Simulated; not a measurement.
# CH₄Cl₂GaN: single points with varied inputs, part 2 of 2

Gaussian basis; the settings change from run to run. Earlier steps stand in the parts before.

## (7) SVWN5/6-31G*

Set apart from the defaults: charge -1, multiplicity 2, a point charge of 2.00 e beside it.

File in.yaml:

```yaml
crystal:
  periodic: [false, false, false]
  atoms:
    - {symbol: C, position_ang: [-0.289405, -1.201572, 0.533740]}
    - {symbol: N, position_ang: [0.227429, 0.148679, 0.552484]}
    - {symbol: Ga, position_ang: [0.245869, 1.312112, -0.810688]}
    - {symbol: Cl, position_ang: [-0.552261, 0.750967, -2.700579]}
    - {symbol: Cl, position_ang: [1.058804, 3.260207, -0.565569]}
    - {symbol: H, position_ang: [-1.102895, -1.337249, 1.254943]}
    - {symbol: H, position_ang: [0.488956, -1.940254, 0.754873]}
    - {symbol: H, position_ang: [-0.688072, -1.433455, -0.455522]}
    - {symbol: H, position_ang: [0.611566, 0.440565, 1.436318]}
basis:
  gaussian: {orbitals: "6-31G*", point_charges: [{charge: 2.00, position_ang: [5.266, -0.801, 0.961]}]}
total_charge: -1
magnetization: {spin_polarized: true, initial_magnetization: 1}
hamiltonian: {xc: {name: SVWN5}}
output: {forces: true}
```

On the command line:

```console
> dft run in.yaml --threads 4 --pin off --events-out ev --progress --plain --max-ram 10444MiB
```

The log of the run, shortened:

```text
Functional definition: SVWN5
  name "SVWN5"
  cite "Dirac, Proc. Camb. Phil. Soc. 26, 376 (1930) doi:10.1017/S0305004100016108"
  cite "Slater, Phys. Rev. 81, 385 (1951) doi:10.1103/PhysRev.81.385"
  cite "Vosko, Wilk & Nusair, Can. J. Phys. 58, 1200 (1980) doi:10.1139/p80-159"
[...]
1369 factors; their error is unknown
[...]
mean field -79830.46280371 eV, -2933.7153970051 hartree, gradient 1.1e-5 eV, S^2 0.750586; 1 other end points of the search recorded, 0 dependent functions left out
[...]
reference -79830.46284661 eV, -2933.7153985818 hartree; 42, 41 occupied and 69, 70 virtual orbitals, 1369 factors
Total energy: -79830.46284661 eV, -2933.7153985818 hartree
Atom 0 at    -0.289405    -1.201572     0.533740 Å, force     0.001780     1.009480     0.183187 eV/Å
Atom 1 at     0.227429     0.148679     0.552484 Å, force    -0.711737    -1.201407    -0.114716 eV/Å
Atom 2 at     0.245869     1.312112    -0.810688 Å, force     2.079739    -0.974250     0.076221 eV/Å
Atom 3 at    -0.552261     0.750967    -2.700579 Å, force    -0.670382    -0.247100    -0.726360 eV/Å
Atom 4 at     1.058804     3.260207    -0.565569 Å, force     0.208536     1.212643     0.320903 eV/Å
Atom 5 at    -1.102895    -1.337249     1.254943 Å, force    -0.342120    -0.229033     0.285731 eV/Å
Atom 6 at     0.488956    -1.940254     0.754873 Å, force     0.425250    -0.563727     0.110401 eV/Å
Atom 7 at    -0.688072    -1.433455    -0.455522 Å, force    -0.114632    -0.034125    -0.484192 eV/Å
Atom 8 at     0.611566     0.440565     1.436318 Å, force     0.210524     0.530548     0.810751 eV/Å
Dipole moment:    -1.172116    -0.058487     0.094618 e Å
```

It took 1.3 s on 4 threads of Arm Neoverse V2, shared host.

Largest force 2.298 eV/Å, ⟨S²⟩ 0.751.

## (8) PBE0-DH/6-31G*

Set apart from the defaults: charge +1, multiplicity 2.

Changes to in.yaml since step 7:

```diff
@@ -13,6 +13,5 @@
 basis:
-  gaussian: {orbitals: "6-31G*", point_charges: [{charge: 2.00, position_ang: [5.266, -0.801, 0.961]}]}
-total_charge: -1
+  gaussian: {orbitals: "6-31G*"}
+total_charge: 1
 magnetization: {spin_polarized: true, initial_magnetization: 1}
-hamiltonian: {xc: {name: SVWN5}}
-output: {forces: true}
+hamiltonian: {xc: {name: PBE0-DH}}
```

Same command.

The log of the run, shortened:

```text
Functional definition: PBE0-DH
  name "PBE0-DH"
  cite "Brémond & Adamo, J. Chem. Phys. 135, 024106 (2011) doi:10.1063/1.3604569"
  cite "Perdew, Burke & Ernzerhof, Phys. Rev. Lett. 77, 3865 (1996) doi:10.1103/PhysRevLett.77.3865"
[...]
1049 factors; integrals over basis functions are off by at most 7.8e-4 eV
[...]
mean field -79975.38149603 eV, -2939.0410607184 hartree, gradient 4.7e-6 eV, S^2 0.757001; 0 other end points of the search recorded, 0 dependent functions left out
21 core orbitals not correlated: weight in the atoms' cores, before any rotation towards them, 1.000 or more for the frozen orbitals, at most 0.000 for the correlated occupied ones
reference -79975.38151810 eV, -2939.0410615297 hartree; 20, 19 occupied and 70, 71 virtual orbitals, 1049 factors
second order -25.58518090 eV of doubles, -0.00000000 eV of singles
Total energy: -79978.57966572 eV, -2939.1585912867 hartree
```

Wall time 3 s (4 threads of Arm Neoverse V2, shared host); peak memory 0.37 GiB.

⟨S²⟩ 0.757.

## (9) B2GP-PLYP/def2-TZVPD

Options: multiplicity 3, coordinates scaled by 0.96, a point charge of -1.00 e beside it, the search for lower states set to full.

File in.yaml:

```yaml
crystal:
  periodic: [false, false, false]
  atoms:
    - {symbol: C, position_ang: [-0.277829, -1.153509, 0.512390]}
    - {symbol: N, position_ang: [0.218332, 0.142732, 0.530385]}
    - {symbol: Ga, position_ang: [0.236034, 1.259627, -0.778261]}
    - {symbol: Cl, position_ang: [-0.530170, 0.720929, -2.592556]}
    - {symbol: Cl, position_ang: [1.016452, 3.129799, -0.542946]}
    - {symbol: H, position_ang: [-1.058779, -1.283759, 1.204746]}
    - {symbol: H, position_ang: [0.469397, -1.862644, 0.724678]}
    - {symbol: H, position_ang: [-0.660549, -1.376116, -0.437301]}
    - {symbol: H, position_ang: [0.587103, 0.422943, 1.378865]}
basis:
  gaussian: {orbitals: def2-TZVPD, point_charges: [{charge: -1.00, position_ang: [4.192, -0.807, 0.523]}]}
magnetization: {spin_polarized: true, initial_magnetization: 2}
hamiltonian: {xc: {name: B2GP-PLYP}}
scf: {lower_state_search: full}
```

The command is unchanged.

The log of the run, shortened:

```text
Functional definition: B2GP-PLYP
  name "B2GP-PLYP"
  cite "Karton, Tarnopolsky, Lamère, Schatz & Martin, J. Phys. Chem. A 112, 12868 (2008) doi:10.1021/jp801805p"
  cite "Becke, Phys. Rev. A 38, 3098 (1988) doi:10.1103/PhysRevA.38.3098"
  cite "Lee, Yang & Parr, Phys. Rev. B 37, 785 (1988) doi:10.1103/PhysRevB.37.785"
[...]
1659 factors; integrals over basis functions are off by at most 8.7e-4 eV
[...]
mean field -79979.34581542 eV, -2939.1867467691 hartree, gradient 4.4e-6 eV, S^2 2.008814; 7 other end points of the search recorded, 0 dependent functions left out
21 core orbitals not correlated: weight in the atoms' cores, before any rotation towards them, 1.000 or more for the frozen orbitals, at most 0.000 for the correlated occupied ones
reference -79979.34594778 eV, -2939.1867516332 hartree; 21, 19 occupied and 214, 216 virtual orbitals, 1659 factors
second order -29.38861374 eV of doubles, -0.00000000 eV of singles
Total energy: -79989.92584873 eV, -2939.5755558217 hartree
```

It took 43 s on 4 threads of Arm Neoverse V2, shared host; peak memory 1.2 GiB.

⟨S²⟩ 2.009.

## (10) B3LYP5/def2-mTZVPP

Set apart from the defaults: charge +1, multiplicity 2.

File in.yaml:

```yaml
crystal:
  periodic: [false, false, false]
  atoms:
    - {symbol: C, position_ang: [-0.289405, -1.201572, 0.533740]}
    - {symbol: N, position_ang: [0.227429, 0.148679, 0.552484]}
    - {symbol: Ga, position_ang: [0.245869, 1.312112, -0.810688]}
    - {symbol: Cl, position_ang: [-0.552261, 0.750967, -2.700579]}
    - {symbol: Cl, position_ang: [1.058804, 3.260207, -0.565569]}
    - {symbol: H, position_ang: [-1.102895, -1.337249, 1.254943]}
    - {symbol: H, position_ang: [0.488956, -1.940254, 0.754873]}
    - {symbol: H, position_ang: [-0.688072, -1.433455, -0.455522]}
    - {symbol: H, position_ang: [0.611566, 0.440565, 1.436318]}
basis:
  gaussian: {orbitals: def2-mTZVPP}
total_charge: 1
magnetization: {spin_polarized: true, initial_magnetization: 1}
hamiltonian: {xc: {name: B3LYP5}}
output: {forces: true}
```

Same command.

The log of the run, shortened:

```text
Functional definition: B3LYP5
  name "B3LYP5"
  cite "Stephens, Devlin, Chabalowski & Frisch, J. Phys. Chem. 98, 11623 (1994) doi:10.1021/j100096a001"
  cite "Becke, Phys. Rev. A 38, 3098 (1988) doi:10.1103/PhysRevA.38.3098"
  cite "Lee, Yang & Parr, Phys. Rev. B 37, 785 (1988) doi:10.1103/PhysRevB.37.785"
  cite "Vosko, Wilk & Nusair, Can. J. Phys. 58, 1200 (1980) doi:10.1139/p80-159"
[...]
1396 factors; integrals over basis functions are off by at most 1.0e-3 eV
[...]
mean field -80004.87143380 eV, -2940.1247959425 hartree, gradient 3.5e-5 eV, S^2 0.755567; 4 other end points of the search recorded, 0 dependent functions left out
[...]
reference -80004.87170248 eV, -2940.1248058164 hartree; 41, 40 occupied and 112, 113 virtual orbitals, 1396 factors
Total energy: -80004.87170248 eV, -2940.1248058164 hartree
Atom 0 at    -0.289405    -1.201572     0.533740 Å, force    -0.221085     0.274806    -1.001201 eV/Å
Atom 1 at     0.227429     0.148679     0.552484 Å, force    -0.444420    -2.714657     1.873440 eV/Å
Atom 2 at     0.245869     1.312112    -0.810688 Å, force     0.027955     2.626954    -3.118500 eV/Å
Atom 3 at    -0.552261     0.750967    -2.700579 Å, force     0.031412    -0.206786     0.353084 eV/Å
Atom 4 at     1.058804     3.260207    -0.565569 Å, force    -0.038216    -0.326915     0.274932 eV/Å
Atom 5 at    -1.102895    -1.337249     1.254943 Å, force     0.067849     0.115989     0.452418 eV/Å
Atom 6 at     0.488956    -1.940254     0.754873 Å, force     0.261169     0.043797     0.390494 eV/Å
Atom 7 at    -0.688072    -1.433455    -0.455522 Å, force     0.036833     0.090087    -0.003693 eV/Å
Atom 8 at     0.611566     0.440565     1.436318 Å, force     0.278503     0.096725     0.779026 eV/Å
Dipole moment:    -0.072073    -1.204681     1.238081 e Å
```

Run time: 7 s. Hardware: 4 threads of Arm Neoverse V2, shared host; peak memory 0.57 GiB.

Largest force 4.078 eV/Å, ⟨S²⟩ 0.756.

## (11) The runs in one table

```
               level  charge  multiplicity               geometry  functions  energy (eV)   time
  r2SCANh/def2-TZVPD       0             1                 shaken        256   -80014.536  6.5 s
  wPBEh/ANO-RCC-VTZP       0             1                relaxed        227   -80601.016  5.5 s
  BHLYP/ANO-RCC-VTZP       0             1                 scaled        227   -80612.003   15 s
       SPW92/cc-pVTZ       0             3                 shaken        227   -79827.946   14 s
       wPBEh/cc-pVDZ      -1             2                relaxed        111   -80000.568    8 s
        SVWN5/6-31G*      -1             2  relaxed, point charge        111   -79830.463  1.3 s
      PBE0-DH/6-31G*       1             2                relaxed        111   -79978.580    3 s
B2GP-PLYP/def2-TZVPD       0             3   scaled, point charge        256   -79989.926   43 s
  B3LYP5/def2-mTZVPP       1             2                relaxed        153   -80004.872    7 s
```

## (12) Outcome

The summary covers parts 1 to 2.

| quantity | value |
| --- | --- |
| runs | 9 |
| quickest | SVWN5/6-31G*, 1.3 s |
| slowest | B2GP-PLYP/def2-TZVPD, 43 s |

What this shows: The runs differ in state or geometry as well as level, so their energies can't be set against each other. Run time spans a factor of 33, from SVWN5/6-31G* to B2GP-PLYP/def2-TZVPD. The jobs differ in tasks and options as well as level.
